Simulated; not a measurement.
# TmHgCl: what a guessed cell relaxes into, part 2 of 2

The task: take a trial cell of TmHgCl to zero force and stress.

DFT PBE, scalar-relativistic, plane waves, PAW; 4f electrons in the core of a trivalent norm-conserving potential. The steps go on from the part before.

**4. Another rough relaxation**

The end of the coarse run is made exact in the group found at a tolerance of 0.06 Å and reduced to its primitive cell.

Input file input.yaml:

```yaml
crystal:
  lattice:
    - [3.6880828706, 0.0, 0.0]
    - [0.0, 3.6880828706, 0.0]
    - [0.0, 0.0, 6.2371763755]
  atoms:
    - { symbol: Tm, position: [0.0, 0.0, 0.0] }
    - { symbol: Hg, position: [0.5, 0.5, 0.5] }
    - { symbol: Cl, position: [0.5, 0.5, 0.0] }
basis:
  ecutwfc: 690
kpoints:
  mp_grid: { grid: [6, 6, 4] }
hamiltonian:
  xc: pbe
  pseudopotentials:
    kind: paw
    paw: { Tm: "pseudopotentials/pbe/nc/lanthanide_3plus/Tm.nc.paw" }
scf:
  occupations: { method: gaussian, width: 0.1 }
  lower_state_search: "off"
output:
  forces: true
  stress: true
  eigenvalues: true
relax:
  adjacent_minimum: "off"
  f_tol: 0.04
  max_steps: 70
  cell: { stress_tol: 0.4 }
```

Started as:

```bash
$ dft run input.yaml --threads 1 --pin off --max-ram 2560MiB --backend cpu --events-out ev --progress --plain --runs-dir out
```

Output (excerpt; [...] marks lines left out):

```text
[...]
relax step   5: F+E_penalty+E_count = -16142.06697353 eV  Δ(F+E_penalty+E_count) = -3.258e-3 eV  max|allowed force component| = 1.677e-27 eV/Å  Δτ_max = 0.0000 Å  P = +0.101 GPa  Ω = 87.747 Å³  stress off target by 2.57e-1 GPa  SCF on the basis re-selected at this cell (its energy is not [...]
SCF converged after 5 iterations
Free energy (F): -16142.066974 eV
[...]
E sigma→0 (E₀):  -16142.059019 eV
Entropy (-TS):   -0.015909 eV (-5.303 meV/atom)
Fermi energy:    9.291139 eV
[...]
--- Forces (eV/Å), atoms counted from 1 ---
  atom   1  Tm     0.00000000     0.00000000     0.00000000
  atom   2  Hg    -0.00000000     0.00000000     0.00000000
  atom   3  Cl     0.00000000     0.00000000     0.00000000
[...]
--- Stress (GPa, compression-positive) ---
        0.022829       0.000000      -0.000000
        0.000000       0.022829      -0.000000
       -0.000000      -0.000000       0.257480
  P = ⅓ Tr σ = 0.1010 GPa (1.010 kbar)
--- Band table (eV; the first three rows and the last of 30) ---
  k-point 0: bands = ["-105.2422", "-53.7092", "-53.6669", "-53.6669", "-45.0151", "-17.8236", "-17.8236", "-17.7938", "-10.0624", "2.1501", "2.6001", "2.6119", "2.6119", "2.6866", "2.9793", "2.9793", "3.1626", "3.8599", "6.8832", "9.9618", "9.9890", "10.6572", "11.0554"]
[...]
--- Relaxed structure (4 steps of the walk, 4 accepted, 1 SCFs on fresh bases) ---
  F+E_penalty+E_count = -16142.06697353 eV   max|allowed force component| = 1.677e-27 eV/Å   (the final SCF, on the basis selected at the relaxed cell)
  cell:  # Å, volume = 87.7469 Å³
    - [3.67122419944914, 1.6165086549984793e-34, 0.0]
    - [3.2330173099969586e-34, 3.67122419944914, 0.0]
    - [0.0, 0.0, 6.510432390812976]
  atoms:
    - { symbol: Tm, position: [6.250123663336949e-34, -3.2420136669702547e-34, 0.0] }
    - { symbol: Hg, position: [0.5, 0.5, 0.5000000000000001] }
    - { symbol: Cl, position: [0.5, 0.5, 0.0] }
```

Run time: 63 s. Hardware: 1 thread of Intel Xeon at 2.50GHz (Skylake/Cascade Lake), shared host; peak memory 0.45 GiB.

**5. Final relaxation**

The end of the coarse run is made exact in the group found at a tolerance of 0.06 Å and reduced to its primitive cell.

Input file input.yaml:

```yaml
crystal:
  lattice:
    - [3.6712241994, 0.0, 0.0]
    - [0.0, 3.6712241994, 0.0]
    - [0.0, 0.0, 6.5104323908]
  atoms:
    - { symbol: Tm, position: [0.0, 0.0, 0.0] }
    - { symbol: Hg, position: [0.5, 0.5, 0.5] }
    - { symbol: Cl, position: [0.5, 0.5, 0.0] }
basis:
  ecutwfc: 690
kpoints:
  mp_grid: { grid: [12, 12, 8] }
hamiltonian:
  xc: pbe
  pseudopotentials:
    kind: paw
    paw: { Tm: "pseudopotentials/pbe/nc/lanthanide_3plus/Tm.nc.paw" }
scf:
  occupations: { method: gaussian, width: 0.1 }
output:
  forces: true
  stress: true
  eigenvalues: true
relax:
  adjacent_minimum: "off"
  f_tol: 0.01
  max_steps: 80
  cell: { stress_tol: 0.05 }
```

Started as:

```bash
$ dft run input.yaml --threads 1 --pin off --max-ram 2560MiB --backend cpu --events-out ev --progress --plain --runs-dir out
```

Output (excerpt; [...] marks lines left out):

```text
Warning: RAYON_NUM_THREADS=1 ignored (pool sized by the plan → 1); use --threads N
Tm: read from a norm-conserving record beside PAW files; such a site has no one-centre terms, and under a hybrid no exact exchange with its core (scaled_semilocal), whatever hamiltonian.pseudopotentials.frozen_core_exchange says
[...]
[... 5 set-up lines as earlier in the session ...]
[...]
Crystal: 3 atoms, lattice volume = 87.747 Å³
Basis set: ecut = 690 eV, 3619 PW (Γ), exchange–correlation on 64×64×120 points (8 copies of the dense FFT grid, shifted against one another)
[...]
  atom   1  Tm    -0.00000000    -0.00000000     0.00000000
  atom   2  Hg     0.00000000     0.00000000     0.00000000
  atom   3  Cl     0.00000000     0.00000000     0.00000000
[...]
--- Stress (GPa, compression-positive) ---
       -0.017102       0.000000       0.000000
        0.000000      -0.017102       0.000000
        0.000000       0.000000      -0.049911
  P = ⅓ Tr σ = -0.0280 GPa (-0.280 kbar)
--- Band table (eV; the first three rows and the last of 140) ---
[... band rows left out ...]
[...]
--- Relaxed structure (4 steps of the walk, 4 accepted, 1 SCFs on fresh bases) ---
  F+E_penalty+E_count = -16142.09252440 eV   max|allowed force component| = 2.833e-29 eV/Å   (the final SCF, on the basis selected at the relaxed cell)
  cell:  # Å, volume = 85.5414 Å³
    - [3.679535491045992, -1.5911367637061064e-34, 0.0]
    - [-1.5911367637061064e-34, 3.679535491045992, 0.0]
    - [0.0, 0.0, 6.31815538932509]
  atoms:
    - { symbol: Tm, position: [2.7500597435570673e-34, -2.14485533898887e-35, 0.0] }
    - { symbol: Hg, position: [0.5, 0.5, 0.5] }
    - { symbol: Cl, position: [0.5, 0.5, 0.0] }
```

Run time: 4.6 min. Hardware: 1 thread of Intel Xeon at 2.50GHz (Skylake/Cascade Lake), shared host; peak memory 0.74 GiB.

Relaxation path:

| step | energy from step 1 (eV/cell) | largest force component (eV/Å) | pressure (GPa) | volume (Å³) |
| --- | --- | --- | --- | --- |
| 1 | 0.0000 | 0.0000 | -0.19 | 87.75 |
| 2 | -0.0073 | 0.0000 | -0.26 | 87.15 |
| 3 | -0.0122 | 0.0000 | -0.03 | 85.54 |
| 4 | -0.0122 | 0.0000 | 0.00 | 85.54 |
| 5 | -0.0110 | 0.0000 | -0.03 | 85.54 |

Step 1 is the start. Step 5 repeats the geometry before it on a plane-wave basis chosen anew for that cell, so its energy need not be comparable with the rows above.

|  | before | after | change |
| --- | --- | --- | --- |
| a (Å) | 3.671 | 3.680 | +0.2 % |
| b (Å) | 3.671 | 3.680 | +0.2 % |
| c (Å) | 6.510 | 6.318 | -3.0 % |
| volume (Å³/atom) | 29.25 | 28.51 | -2.5 % |
| shortest distance (Å) | 2.596 | 2.602 | +0.2 % |
| space group (0.01 Å) | P4/mmm | P4/mmm | same |

The run keeps the 16 symmetry operations of the start, so it could not have lowered the symmetry.

**6. Changed: ecutrho_ratio 8, occupations.method methfessel_paxton, occupations.width 0.005, n_extra_bands 4, ecutwfc left out**

Input file input.yaml:

```yaml
crystal:
  lattice:
    - [3.679535491, 0.0, 0.0]
    - [0.0, 3.679535491, 0.0]
    - [0.0, 0.0, 6.3181553893]
  atoms:
    - { symbol: Tm, position: [0.0, 0.0, 0.0] }
    - { symbol: Hg, position: [0.5, 0.5, 0.5] }
    - { symbol: Cl, position: [0.5, 0.5, 0.0] }
basis:
  ecutrho_ratio: 8
kpoints:
  mp_grid: { grid: [12, 12, 8] }
hamiltonian:
  xc: pbe
  pseudopotentials:
    kind: paw
    paw: { Tm: "pseudopotentials/pbe/nc/lanthanide_3plus/Tm.nc.paw" }
scf:
  occupations: { method: methfessel_paxton, width: 0.005 }
  n_extra_bands: 4
output:
  forces: true
  eigenvalues: true
  stress: true
```

Started as:

```bash
$ dft run input.yaml --threads 1 --pin off --max-ram 2560MiB --backend cpu --events-out ev --progress --plain --runs-dir out
```

Output (excerpt; [...] marks lines left out):

```text
Warning: RAYON_NUM_THREADS=1 ignored (pool sized by the plan → 1); use --threads N
Tm: read from a norm-conserving record beside PAW files; such a site has no one-centre terms, and under a hybrid no exact exchange with its core (scaled_semilocal), whatever hamiltonian.pseudopotentials.frozen_core_exchange says
scf.n_extra_bands = 4 over 19 filled bands (N_el = 38.0): the run solves 23 bands
[...]
[... 5 set-up lines as earlier in the session ...]
[...]
Crystal: 3 atoms, lattice volume = 85.541 Å³
Basis set: ecut = 680.284656 eV, 3419 PW (Γ), exchange–correlation on 90×90×160 points (8 copies of the dense FFT grid, shifted against one another)
[...]
SCF converged after 11 iterations
Stability not checked: this state was not tested for a lower state beside it, because cold or Methfessel-Paxton smearing, or corrected tetrahedra, fill the levels in a way that the test cannot read (fill_not_monotonic; see scf.lower_state_search)
Free energy (F): -16142.084804 eV
[...]
E sigma→0 (E₀):  -16142.084805 eV
Entropy (-TS):   0.000005 eV (0.002 meV/atom)
Fermi energy:    9.540731 eV
[...]
--- Forces (eV/Å), atoms counted from 1 ---
  atom   1  Tm    -0.00000000     0.00000000     0.00000000
  atom   2  Hg     0.00000000    -0.00000000     0.00000000
  atom   3  Cl    -0.00000000    -0.00000000     0.00000000
[...]
--- Stress (GPa, compression-positive) ---
       -0.025262       0.000000       0.000000
        0.000000      -0.025262      -0.000000
        0.000000      -0.000000      -0.133291
  P = ⅓ Tr σ = -0.0613 GPa (-0.613 kbar)
--- Band table (eV; the first three rows and the last of 140) ---
[... band rows left out ...]
[...]
```

It took 68 s on 1 thread of Intel Xeon at 2.50GHz (Skylake/Cascade Lake), shared host; peak memory 0.78 GiB.

```tsv
run	ending	energy change	pressure (GPa)	gap (eV)	force (eV/Å)	cycles	time
step 5	converged	0	0.0	0.00	0.00	-	4.6 min
variant	converged	+0.9 meV/atom (σ→0)	-0.1	0.00	0.00	11	68 s
```

Changing the numerical grids, smearing and cutoff moves the energy by +0.9 meV/atom (σ→0 values). More than one kind of setting changed, and this run alone doesn't tell their shares apart.

**7. Results**

This closing draws on all 2 parts. Changes of volume or cell count from the first structure of part 1.

```
                                                              quantity                                                                      value
                                symmetry at the end (tolerance 0.05 Å)                                               space group P4/mmm (No. 123)
                                                     conventional cell  a = 3.680 Å, b = 3.680 Å, c = 6.318 Å, α = 90.00°, β = 90.00°, γ = 90.00°
                                                                volume                                                              28.51 Å³/atom
energy over the elements (uncorrected; H, N, O, F and Cl as molecules)                                                              -0.45 eV/atom
                                                       gap on the mesh                                                               none (metal)
```

What this shows: The symmetry goes from space group Pmmm (No. 47) to space group P4/mmm (No. 123), and the volume per atom grows by 15.1 % from the first guess. It lies below the elements, which doesn't yet make it stable: competing phases were not computed in this session. No finished test with a distortion of lower symmetry is shown, so the end may be a saddle point. The runs treat Hg, Tm without spin-orbit coupling. Where a structure here is layered, its layers are held mostly by dispersion, which this level lacks, so their spacing and the stiffness across them are unreliable there. The lanthanide's 4f electrons sit in the core of its potential, so it is trivalent by construction and shows no f bands or moments.

